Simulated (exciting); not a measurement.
# Ta3Ru (Fm-3m) in exciting: reference runs

Aim: a first look at Ta3Ru with PBEsol, on the cell as given.

All numbers are computed with exciting sodium; they aren't measurements. Logs are shortened: lines on timing, memory, paths and dates and some standing lists are left out, and cuts for length are marked.

## 1. The structure

Symmetry: Fm-3m, No. 225, cubic system. Conventional cell: a = 6.437 Å, b = 6.437 Å, c = 6.437 Å, α = 90.00°, β = 90.00°, γ = 90.00°. Ta (site symmetry m-3m) is surrounded by 8 Ta at 2.79 Å. Ta (site symmetry -43m) is surrounded by 4 Ta at 2.79 Å and 4 Ru at 2.79 Å. Ru (site symmetry m-3m) is surrounded by 8 Ta at 2.79 Å.

The cell comes from a database or a generator and needn't be the stable form of this composition.

## 2. Single point, PBEsol

input.xml

```xml
<input>
  <title>Ta3Ru</title>
  <structure speciespath="./" tshift="false">
    <crystal scale="1">
      <basevect>0.000000000000 6.081680283450 6.081680283450</basevect>
      <basevect>6.081680283450 0.000000000000 6.081680283450</basevect>
      <basevect>6.081680283450 6.081680283450 0.000000000000</basevect>
    </crystal>
    <species speciesfile="Ta.xml" rmt="2.3">
      <atom coord="0.500000000000 0.500000000000 0.500000000000"/>
      <atom coord="0.750000000000 0.750000000000 0.750000000000"/>
      <atom coord="0.250000000000 0.250000000000 0.250000000000"/>
    </species>
    <species speciesfile="Ru.xml" rmt="2.3">
      <atom coord="0.000000000000 0.000000000000 0.000000000000"/>
    </species>
  </structure>
  <groundstate do="fromscratch" ngridk="7 7 7" rgkmax="9" gmaxvr="14" lmaxapw="10" lmaxmat="10" lmaxvr="8" xctype="GGA_PBE_SOL" stype="Fermi Dirac" swidth="0.00183747" nempty="30" ValenceRelativity="iora*" epsengy="1e-05" epspot="1e-05" maxscl="60" tforce="true" outputlevel="normal"/>
</input>
```

Potentials or basis: all-electron LAPW+lo, shipped species files, valence relativity iora*.

Command:

```
> OMP_NUM_THREADS=1 exciting_smp
```

INFO.OUT:

```text
================================================================================
EXCITING SODIUM started
[... 10 lines left out ...]

 Lattice vectors (cartesian) :
      0.0000000000      6.0816802834      6.0816802834
      6.0816802834      0.0000000000      6.0816802834
      6.0816802834      6.0816802834      0.0000000000

 Reciprocal lattice vectors (cartesian) :
     -0.5165665584      0.5165665584      0.5165665584
      0.5165665584     -0.5165665584      0.5165665584
      0.5165665584      0.5165665584     -0.5165665584

 Unit cell volume                           :     449.8842111861
 Brillouin zone volume                      :       0.5513645673

 Species :    1 (Ta)
     parameters loaded from                 :    Ta.xml
     name                                   :    tantalum
     nuclear charge                         :     -73.00000000
     electronic charge                      :      73.00000000
     atomic mass                            :  329847.84330000
     muffin-tin radius                      :       2.30000000
     # of radial points in muffin-tin       :     450

     atomic positions (lattice) :
       1 :   0.50000000  0.50000000  0.50000000
       2 :   0.75000000  0.75000000  0.75000000
       3 :   0.25000000  0.25000000  0.25000000

 Species :    2 (Ru)
     parameters loaded from                 :    Ru.xml
     name                                   :    ruthenium
     nuclear charge                         :     -44.00000000
     electronic charge                      :      44.00000000
     atomic mass                            :  184239.33920000
     muffin-tin radius                      :       2.30000000
     # of radial points in muffin-tin       :     400

     atomic positions (lattice) :
       1 :   0.00000000  0.00000000  0.00000000

 Total number of atoms per unit cell        :       4

 Spin treatment                             :    spin-unpolarised

 Number of Bravais lattice symmetries       :      48
 Number of crystal symmetries               :      48

 k-point grid                               :       7    7    7
 Total number of k-points                   :      20
 k-point set is reduced with crystal symmetries

 R^MT_min * |G+k|_max (rgkmax)              :       9.00000000
 Species with R^MT_min                      :       1 (Ta)
 Maximum |G+k| for APW functions            :       3.91304348
 Maximum |G| for potential and density      :      14.00000000

 G-vector grid sizes                        :      40    40    40
 Total number of G-vectors                  :   20827

 Maximum angular momentum used for
     APW functions                          :      10
     computing H and O matrix elements      :      10
     potential and density                  :       8
     inner part of muffin-tin               :       2

 Total nuclear charge                       :    -263.00000000
 Total electronic charge                    :     263.00000000
 Total core charge                          :     166.00000000
 Total valence charge                       :      97.00000000

 Number of empty states                     :      30
 Total number of valence states             :      79

 Maximum Hamiltonian size                   :     565
 Maximum number of plane-waves              :     471
 Total number of local-orbitals             :      94

 Exchange-correlation type                  :      22
     PBEsol, Phys. Rev. Lett. 100, 136406 (2008)
     Generalised gradient approximation (GGA)

[... 20 lines left out ...]
+ SCF iteration number :    1                                                  +
++++++++++++++++++++++++++++++++++++++++++++++++++++++++++++++++++++++++++++++++
 Total energy                               :    -51346.20323652
 _______________________________________________________________
 Fermi energy                               :         0.51009447
 Kinetic energy                             :     57342.45504395
 Coulomb energy                             :   -107619.58417008
 Exchange energy                            :     -1051.57140885
 Correlation energy                         :       -17.50270154

 DOS at Fermi energy (states/Ha/cell)       :        62.26317290

 Electron charges :
     core                                   :       166.00000000
     core leakage                           :         0.00002902
     valence                                :        97.00000000
     interstitial                           :        11.11320346
     charge in muffin-tin spheres :
                  atom     1    Ta          :        70.65509943
                  atom     2    Ta          :        70.25729706
                  atom     3    Ta          :        70.25729706
                  atom     4    Ru          :        40.71710298
     total charge in muffin-tins            :       251.88679654
     total charge                           :       263.00000000

++++++++++++++++++++++++++++++++++++++++++++++++++++++++++++++++++++++++++++++++
+ SCF iteration number :    2                                                  +
++++++++++++++++++++++++++++++++++++++++++++++++++++++++++++++++++++++++++++++++
 Total energy                               :    -51375.29603647
 _______________________________________________________________
 Fermi energy                               :         0.49815765
 Kinetic energy                             :     57335.49787209
 Coulomb energy                             :   -107640.26178903
 Exchange energy                            :     -1053.02557102
 Correlation energy                         :       -17.50654852

 DOS at Fermi energy (states/Ha/cell)       :        51.30874539

 Electron charges :
     core                                   :       166.00000000
     core leakage                           :         0.00002832
     valence                                :        97.00000000
     interstitial                           :         9.95728354
     charge in muffin-tin spheres :
                  atom     1    Ta          :        69.99012876
                  atom     2    Ta          :        69.88471194
                  atom     3    Ta          :        69.88471194
                  atom     4    Ru          :        43.28316382
     total charge in muffin-tins            :       253.04271646
     total charge                           :       263.00000000
[... 409 lines left out ...]
++++++++++++++++++++++++++++++++++++++++++++++++++++++++++++++++++++++++++++++++
+ SCF iteration number :   16                                                  +
++++++++++++++++++++++++++++++++++++++++++++++++++++++++++++++++++++++++++++++++
 Total energy                               :    -51394.03544066
 _______________________________________________________________
 Fermi energy                               :         0.49605524
 Kinetic energy                             :     57316.96871021
 Coulomb energy                             :   -107640.64052457
 Exchange energy                            :     -1052.85520128
 Correlation energy                         :       -17.50842503

 DOS at Fermi energy (states/Ha/cell)       :        40.31278613

 Electron charges :
     core                                   :       166.00000000
     core leakage                           :         0.00002770
     valence                                :        97.00000000
     interstitial                           :        10.22464263
     charge in muffin-tin spheres :
                  atom     1    Ta          :        70.37373465
                  atom     2    Ta          :        70.20632607
                  atom     3    Ta          :        70.20632607
                  atom     4    Ru          :        41.98897057
     total charge in muffin-tins            :       252.77535737
     total charge                           :       263.00000000

 RMS change in effective potential (target) :  0.170090E-07  ( 0.100000E-04)
 Absolute change in total energy   (target) :  0.415326E-06  ( 0.100000E-04)
 Charge distance                   (target) :  0.202299E-07  ( 0.100000E-04)
 Abs. change in max-nonIBS-force   (target) :   0.00000      ( 0.500000E-04)

++++++++++++++++++++++++++++++++++++++++++++++++++++++++++++++++++++++++++++++++
| Convergency criteria checked for the last 2 iterations                       +
| Convergence targets achieved. Performing final SCF iteration                 +
++++++++++++++++++++++++++++++++++++++++++++++++++++++++++++++++++++++++++++++++
 Total energy                               :    -51394.03543934
 _______________________________________________________________
 Fermi energy                               :         0.49605524
 Kinetic energy                             :     57316.96871307
 Coulomb energy                             :   -107640.64052608
 Exchange energy                            :     -1052.85520130
 Correlation energy                         :       -17.50842503

 DOS at Fermi energy (states/Ha/cell)       :        40.31279769

 Electron charges :
     core                                   :       166.00000000
     core leakage                           :         0.00002770
     valence                                :        97.00000000
     interstitial                           :        10.22464274
     charge in muffin-tin spheres :
                  atom     1    Ta          :        70.37373457
                  atom     2    Ta          :        70.20632605
                  atom     3    Ta          :        70.20632605
                  atom     4    Ru          :        41.98897059
     total charge in muffin-tins            :       252.77535726
     total charge                           :       263.00000000

++++++++++++++++++++++++++++++++++++++++++++++++++++++++++++++++++++++++++++++++
+ Self-consistent loop stopped                                                 +
++++++++++++++++++++++++++++++++++++++++++++++++++++++++++++++++++++++++++++++++
 STATE.OUT is written

--------------------------------------------------------------------------------
- Writing atomic positions and forces                                          -
--------------------------------------------------------------------------------

 Atomic positions (lattice) :
 atom     1  Ta  :     0.50000000    0.50000000    0.50000000
 atom     2  Ta  :     0.75000000    0.75000000    0.75000000
 atom     3  Ta  :     0.25000000    0.25000000    0.25000000
 atom     4  Ru  :     0.00000000    0.00000000    0.00000000

 Total atomic forces including IBS (cartesian) :
 atom     1  Ta  :     0.00000000    0.00000000   -0.00000000
 atom     2  Ta  :     0.00000000   -0.00000000   -0.00000000
 atom     3  Ta  :    -0.00000000   -0.00000000    0.00000000
 atom     4  Ru  :    -0.00000000    0.00000000   -0.00000000

 Atomic force components including IBS (cartesian) :
 atom     1  Ta  :     0.00000000    0.00000000    0.00000000   HF force
                 :    -0.00000000   -0.00000000   -0.00000000   core correction
                 :     0.00000000   -0.00000000   -0.00000000   IBS correction
 atom     2  Ta  :    -0.00000000   -0.00000000    0.00000000   HF force
                 :     0.00000000    0.00000000    0.00000000   core correction
                 :     0.00000000    0.00000000   -0.00000000   IBS correction
 atom     3  Ta  :    -0.00000000   -0.00000000   -0.00000000   HF force
                 :     0.00000000   -0.00000000    0.00000000   core correction
                 :    -0.00000000    0.00000000    0.00000000   IBS correction
 atom     4  Ru  :     0.00000000    0.00000000    0.00000000   HF force
                 :    -0.00000000   -0.00000000    0.00000000   core correction
                 :     0.00000000   -0.00000000    0.00000000   IBS correction

********************************************************************************
[... 7 lines left out ...]
| EXCITING SODIUM stopped                                                      =
================================================================================
```

Run time: 2.3 min. Hardware: 1 thread of Intel Xeon 6975P-C (Granite Rapids), shared host; peak memory 0.21 GiB.

Results:

```yaml
Free_energy: -1398502.9619 eV
Band_gap_on_the_k_mesh: none (metal or under the smearing width)
All_electrons_inside_the_program's_atomic_spheres: Ta 70.37, 70.21; Ru 41.99 (radii Ta 2.3, Ru 2.3 bohr)
```

Caveat: the log's total energy holds no entropy term; the free energy is that total less TS from the occupations. The run has no spin-orbit coupling, so splittings on Ta are missing.
